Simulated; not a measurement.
# SiO2: energy landscapes, part 2 of 2

This session takes SiO2 and sets out to compute the harmonic modes and freeze in mode 1 at growing amplitude.

DFT PBE, scalar-relativistic, plane waves, PAW. Earlier steps stand in the parts before.

## (10) Point x = 0.350 Å

The COD cell was measured well above room temperature, so it is larger than a cold one.

Contents of input.yaml:

```yaml
crystal:
  lattice:
    - [5.1048960585, 0.0, 0.0]
    - [-2.5524480292, 4.4209696703, 0.0]
    - [0.0, 0.0, 5.5846859247]
  atoms:
    - { symbol: Si, position: [0.4760664892, 0.0, 0.0] }
    - { symbol: Si, position: [0.5239335108, 0.5239335108, 0.3333333333] }
    - { symbol: Si, position: [0.0, 0.4760664892, 0.6666666667] }
    - { symbol: O, position: [0.4159266453, 0.259054543, 0.1248738893] }
    - { symbol: O, position: [0.259054543, 0.4159266453, 0.5417927774] }
    - { symbol: O, position: [0.740945457, 0.1568721024, 0.791540556] }
    - { symbol: O, position: [0.5840733547, 0.8431278976, 0.208459444] }
    - { symbol: O, position: [0.8431278976, 0.5840733547, 0.4582072226] }
    - { symbol: O, position: [0.1568721024, 0.740945457, 0.8751261107] }
basis:
  ecutwfc: 420
kpoints:
  mp_grid: { grid: [6, 6, 4] }
hamiltonian:
  xc: pbe
scf:
  occupations: { method: gaussian, width: 0.05 }
output:
  forces: true
  stress: true
  eigenvalues: true
```

On the command line:

```
$ dft run input.yaml --threads 2 --pin off --max-ram 5120MiB --backend cpu --events-out ev --progress --plain --runs-dir out
```

Log (excerpt; [...] marks lines left out):

```text
[...]
SCF converged after 6 iterations
Free energy (F): -5322.054978 eV
[...]
E sigma→0 (E₀):  -5322.054978 eV
Fermi energy:    4.249322 eV
[...]
--- Forces (eV/Å), atoms counted from 1 ---
  atom   1  Si    -0.02096766     0.00000000     0.00000000
  atom   2  Si     0.01048383     0.01815852    -0.00000000
  atom   3  Si     0.01048383    -0.01815852     0.00000000
  atom   4  O      0.35648257    -0.03034183     0.24510224
  atom   5  O     -0.20451807     0.29355204    -0.24510224
  atom   6  O     -0.15196449     0.32389387     0.24510224
  atom   7  O     -0.15196449    -0.32389387    -0.24510224
  atom   8  O     -0.20451807    -0.29355204     0.24510224
[...]
--- Stress (GPa, compression-positive) ---
       -8.137175       0.000000       0.000000
        0.000000      -8.137175       0.000000
        0.000000       0.000000      -8.148043
  P = ⅓ Tr σ = -8.1408 GPa (-81.408 kbar)
--- Band table (eV; the first three rows and the last of 24) ---
[...]
```

Run time: 2.8 s. Hardware: 2 threads of Intel Xeon at 2.60GHz (Ice Lake), shared host; peak memory 0.39 GiB.

## (11) At x = 0.250 Å

Contents of input.yaml:

```yaml
crystal:
  lattice:
    - [5.1048960585, 0.0, 0.0]
    - [-2.5524480292, 4.4209696703, 0.0]
    - [0.0, 0.0, 5.5846859247]
  atoms:
    - { symbol: Si, position: [0.4829046352, 0.0, 0.0] }
    - { symbol: Si, position: [0.5170953648, 0.5170953648, 0.3333333333] }
    - { symbol: Si, position: [0.0, 0.4829046352, 0.6666666667] }
    - { symbol: O, position: [0.4159266453, 0.2444570515, 0.1368146828] }
    - { symbol: O, position: [0.2444570515, 0.4159266453, 0.5298519838] }
    - { symbol: O, position: [0.7555429485, 0.1714695939, 0.8034813495] }
    - { symbol: O, position: [0.5840733547, 0.8285304061, 0.1965186505] }
    - { symbol: O, position: [0.8285304061, 0.5840733547, 0.4701480162] }
    - { symbol: O, position: [0.1714695939, 0.7555429485, 0.8631853172] }
basis:
  ecutwfc: 420
kpoints:
  mp_grid: { grid: [6, 6, 4] }
hamiltonian:
  xc: pbe
scf:
  occupations: { method: gaussian, width: 0.05 }
output:
  forces: true
  stress: true
  eigenvalues: true
```

On the command line:

```
$ dft run input.yaml --threads 2 --pin off --max-ram 5120MiB --backend cpu --events-out ev --progress --plain --runs-dir out
```

Log (excerpt; [...] marks lines left out):

```text
[...]
SCF converged after 6 iterations
Free energy (F): -5322.171902 eV
[...]
E sigma→0 (E₀):  -5322.171902 eV
Fermi energy:    4.326906 eV
[...]
--- Forces (eV/Å), atoms counted from 1 ---
  atom   1  Si    -0.01934390     0.00000000     0.00000000
  atom   2  Si     0.00967195     0.01675231     0.00000000
  atom   3  Si     0.00967195    -0.01675231     0.00000000
  atom   4  O      0.17109162     0.02473619     0.08224006
  atom   5  O     -0.06412364     0.16053778    -0.08224006
  atom   6  O     -0.10696798     0.13580160     0.08224006
  atom   7  O     -0.10696798    -0.13580160    -0.08224006
  atom   8  O     -0.06412364    -0.16053778     0.08224006
[...]
--- Stress (GPa, compression-positive) ---
       -4.360690       0.000000       0.000000
        0.000000      -4.360690      -0.000000
        0.000000      -0.000000      -4.334194
  P = ⅓ Tr σ = -4.3519 GPa (-43.519 kbar)
--- Band table (eV; the first three rows and the last of 24) ---
[...]
```

Run time: 2.9 s. Hardware: 2 threads of Intel Xeon at 2.60GHz (Ice Lake), shared host; peak memory 0.39 GiB.

## (12) Changed: occupations.method tetrahedron_uncorrected, width left out

Changes to input.yaml since step 11:

```diff
@@ -22,6 +22,6 @@
 scf:
-  occupations: { method: gaussian, width: 0.05 }
+  occupations: { method: tetrahedron_uncorrected }
 output:
   forces: true
+  eigenvalues: true
   stress: true
-  eigenvalues: true
```

On the command line:

```
$ dft run input.yaml --threads 2 --pin off --max-ram 5120MiB --backend cpu --events-out ev --progress --plain --runs-dir out
```

Log (excerpt; [...] marks lines left out):

```text
Warning: RAYON_NUM_THREADS=2 ignored (pool sized by the plan → 2); use --threads N
[...]
[... 4 set-up lines as earlier in the session ...]
[...]
Crystal: 9 atoms, lattice volume = 126.038 Å³
[...]
  atom   5  O     -0.06412723     0.16054086    -0.08223695
  atom   6  O     -0.10696885     0.13580624     0.08223695
  atom   7  O     -0.10696885    -0.13580624    -0.08223695
  atom   8  O     -0.06412723    -0.16054086     0.08223695
[...]
--- Stress (GPa, compression-positive) ---
       -4.360650       0.000000      -0.000000
        0.000000      -4.360650       0.000000
       -0.000000       0.000000      -4.334164
  P = ⅓ Tr σ = -4.3518 GPa (-43.518 kbar)
--- Band table (eV; the first three rows and the last of 24) ---
[...]
```

Run time: 2.9 s. Hardware: 2 threads of Intel Xeon at 2.60GHz (Ice Lake), shared host; peak memory 0.39 GiB.

| run | ending | energy change | pressure (GPa) | gap (eV) | force (eV/Å) | cycles | time |
| --- | --- | --- | --- | --- | --- | --- | --- |
| step 11 | converged | 0 | -4.4 | 5.45 | 0.19 | 6 | 2.9 s |
| variant | converged | 0.0 meV/atom (σ→0) | -4.4 | 5.45 | 0.19 | 6 | 2.9 s |

The changed input (smearing) leaves the energy the same to the digits printed.

## (13) x = 0.150 Å

Contents of input.yaml:

```yaml
crystal:
  lattice:
    - [5.1048960585, 0.0, 0.0]
    - [-2.5524480292, 4.4209696703, 0.0]
    - [0.0, 0.0, 5.5846859247]
  atoms:
    - { symbol: Si, position: [0.4897427811, 0.0, 0.0] }
    - { symbol: Si, position: [0.5102572189, 0.5102572189, 0.3333333333] }
    - { symbol: Si, position: [0.0, 0.4897427811, 0.6666666667] }
    - { symbol: O, position: [0.4159266453, 0.2298595599, 0.1487554764] }
    - { symbol: O, position: [0.2298595599, 0.4159266453, 0.5179111903] }
    - { symbol: O, position: [0.7701404401, 0.1860670854, 0.815422143] }
    - { symbol: O, position: [0.5840733547, 0.8139329146, 0.184577857] }
    - { symbol: O, position: [0.8139329146, 0.5840733547, 0.4820888097] }
    - { symbol: O, position: [0.1860670854, 0.7701404401, 0.8512445236] }
basis:
  ecutwfc: 420
kpoints:
  mp_grid: { grid: [6, 6, 4] }
hamiltonian:
  xc: pbe
scf:
  occupations: { method: gaussian, width: 0.05 }
output:
  forces: true
  stress: true
  eigenvalues: true
  write_density: true
  write_potential: true
  elf: true
  volumetric_format: npy
```

On the command line:

```
$ dft run input.yaml --threads 2 --pin off --max-ram 5120MiB --backend cpu --events-out ev --progress --plain --runs-dir out
```

Log (excerpt; [...] marks lines left out):

```text
[...]
SCF converged after 6 iterations
Free energy (F): -5322.197838 eV
[...]
E sigma→0 (E₀):  -5322.197838 eV
Fermi energy:    4.385847 eV
[...]
--- Forces (eV/Å), atoms counted from 1 ---
  atom   1  Si    -0.01330915     0.00000000     0.00000000
  atom   2  Si     0.00665457     0.01152606     0.00000000
  atom   3  Si     0.00665457    -0.01152606    -0.00000000
  atom   4  O      0.05475149     0.02958422     0.00822460
  atom   5  O     -0.00175506     0.06220829    -0.00822460
  atom   6  O     -0.05299644     0.03262407     0.00822460
  atom   7  O     -0.05299644    -0.03262407    -0.00822460
  atom   8  O     -0.00175506    -0.06220829     0.00822460
[...]
--- Stress (GPa, compression-positive) ---
       -1.609072       0.000000      -0.000000
        0.000000      -1.609072       0.000000
        0.000000       0.000000      -1.588899
  P = ⅓ Tr σ = -1.6023 GPa (-16.023 kbar)
--- Band table (eV; the first three rows and the last of 24) ---
[...]
```

Run time: 3.9 s. Hardware: 2 threads of Intel Xeon at 2.60GHz (Ice Lake), shared host; peak memory 0.41 GiB.

Density in a lattice plane of the grid's cell (edges 5.10 and 5.58 Å, at 0.490 of the third edge), which holds Si.

Ten even steps from ' ' (0.01 e/Å³) to '@' (5.11 e/Å³):
```
                                            
                                            
                                            
                                            
                                            
                                            
      ..........                            
    ....--====--..              ..........  
    ..::==##@@**--..        ..::--====::..  
    ..::++%%@@##==::      ....--**##**--..  
      ..--++**==--..      ..::--**##++--..  
        ....::::....        ..::----::..    
                              ........      
                                            
                                            
                                            
                                            
                                            
                                            
                                            
```
Columns run along the first of these edges and rows up along the second, over one cell in 22 and 20 even steps from the bottom left corner. Atoms in the plane (fractional): Si at (0.51, 0.33), Si at (0.00, 0.67).

ELF in the same plane.

Ten even steps from '0' (0.00) to '9' (0.84):
```
0111000000000000000000
1222100000000000000111
2232110000000000001112
2232110000000000011222
1111211111000000011211
2112455553100012233211
3136889886200135666521
0269999997411368899862
1379988998512589999985
2379977899623799889996
1258999999513799989985
1136899996201599999973
0014667752131258888752
0001233321121124455431
0000011111112221111100
0000000112233432100000
0000000111234432100000
0000000001123332100000
0000000000112221000000
0000000000001100000000
```
Columns run along the first of these edges and rows up along the second, over one cell in 22 and 20 even steps from the bottom left corner. Atoms in the plane (fractional): Si at (0.51, 0.33), Si at (0.00, 0.67).

Both are smooth fields of the valence electrons: close to the nuclei they are not physical.

The highest ELF values outside the cores: 0.86 in the shell around O, 0.6 Å from O; 0.85 on the O–Si line, 0.7 Å from O.

## (14) At x = 0.050 Å

Contents of input.yaml:

```yaml
crystal:
  lattice:
    - [5.1048960585, 0.0, 0.0]
    - [-2.5524480292, 4.4209696703, 0.0]
    - [0.0, 0.0, 5.5846859247]
  atoms:
    - { symbol: Si, position: [0.496580927, 0.0, 0.0] }
    - { symbol: Si, position: [0.503419073, 0.503419073, 0.3333333333] }
    - { symbol: Si, position: [0.0, 0.496580927, 0.6666666667] }
    - { symbol: O, position: [0.4159266453, 0.2152620684, 0.1606962699] }
    - { symbol: O, position: [0.2152620684, 0.4159266453, 0.5059703968] }
    - { symbol: O, position: [0.7847379316, 0.2006645769, 0.8273629366] }
    - { symbol: O, position: [0.5840733547, 0.7993354231, 0.1726370634] }
    - { symbol: O, position: [0.7993354231, 0.5840733547, 0.4940296032] }
    - { symbol: O, position: [0.2006645769, 0.7847379316, 0.8393037301] }
basis:
  ecutwfc: 420
kpoints:
  mp_grid: { grid: [6, 6, 4] }
hamiltonian:
  xc: pbe
scf:
  occupations: { method: gaussian, width: 0.05 }
output:
  forces: true
  stress: true
  eigenvalues: true
```

On the command line:

```
$ dft run input.yaml --threads 2 --pin off --max-ram 5120MiB --backend cpu --events-out ev --progress --plain --runs-dir out
```

Log (excerpt; [...] marks lines left out):

```text
[...]
SCF converged after 6 iterations
Free energy (F): -5322.193780 eV
[...]
E sigma→0 (E₀):  -5322.193780 eV
Fermi energy:    4.413902 eV
[...]
--- Forces (eV/Å), atoms counted from 1 ---
  atom   1  Si    -0.00471302     0.00000000     0.00000000
  atom   2  Si     0.00235651     0.00408159     0.00000000
  atom   3  Si     0.00235651    -0.00408159    -0.00000000
  atom   4  O      0.00567390     0.01017966    -0.00457070
  atom   5  O      0.00597889     0.01000357     0.00457070
  atom   6  O     -0.01165279    -0.00017609    -0.00457070
  atom   7  O     -0.01165279     0.00017609     0.00457070
  atom   8  O      0.00597889    -0.01000357    -0.00457070
[...]
--- Stress (GPa, compression-positive) ---
       -0.159300      -0.000000      -0.000000
       -0.000000      -0.159300       0.000000
        0.000000       0.000000      -0.152958
  P = ⅓ Tr σ = -0.1572 GPa (-1.572 kbar)
--- Band table (eV; the first three rows and the last of 24) ---
[...]
```

Run time: 2.9 s. Hardware: 2 threads of Intel Xeon at 2.60GHz (Ice Lake), shared host; peak memory 0.4 GiB.

## (15) All points together

Collected from the runs (energy zero: the undisturbed cell):

| x (Å) | ΔE (meV/cell) | force along the mode (eV/Å) | pressure (GPa) | gap on the mesh (eV) |
| --- | --- | --- | --- | --- |
| -0.400 | 253.8 | 2.813 | -10.3 | 5.16 |
| -0.200 | 0.5 | 0.233 | -2.8 | 5.49 |
| 0.000 | 0.0 | 0.000 | 0.0 | 5.55 |
| 0.050 | -1.3 | 0.050 | -0.2 | 5.55 |
| 0.100 | -4.2 | 0.055 | -0.7 | 5.54 |
| 0.150 | -5.4 | -0.027 | -1.6 | 5.52 |
| 0.250 | 20.5 | -0.595 | -4.4 | 5.45 |
| 0.300 | 63.1 | -1.137 | -6.1 | 5.38 |
| 0.350 | 137.5 | -1.873 | -8.1 | 5.28 |

Not run, since symmetry makes them alike: 0.400 repeats -0.400, -0.300 repeats 0.300, 0.200 repeats -0.200, -0.100 repeats 0.100. Energy, pressure and gap are the same there.

## (16) Outcome

This closing draws on all 2 parts.

```
                                                                                      quantity                                         value
                                                                                         modes                      27 from 56i to 1158 cm⁻¹
                                          harmonic wavenumber of the mode (freezing in a mode)                                      56i cm⁻¹
                       the same from the force at an amplitude of 0.050 Å (freezing in a mode)                                      51i cm⁻¹
                                                     lowest sampled point (freezing in a mode)  5.4 meV/cell below the start, at x = 0.150 Å
                                      step 9, run with mp_grid.grid [5, 5, 3] (against step 8)                                 +0.1 meV/atom
step 12, run with occupations.method tetrahedron_uncorrected, width left out (against step 11)                                  0.0 meV/atom
```

In words: 1 mode is unstable at this geometry, the strongest at 56i cm⁻¹. Freezing in a mode: the force at the smallest amplitude gives 51i cm⁻¹ against 56i cm⁻¹ from the phonon run, so the curve is close to a parabola there. The mode is unstable: the energy falls by 5.4 meV/cell at x = 0.150 Å, the lowest sampled point, and is higher at the next one; the true minimum lies between sampled points and is somewhat deeper. Cell and other modes are frozen, so the relaxed gain would be larger. The gap on the mesh stays between 5.16 and 5.55 eV.
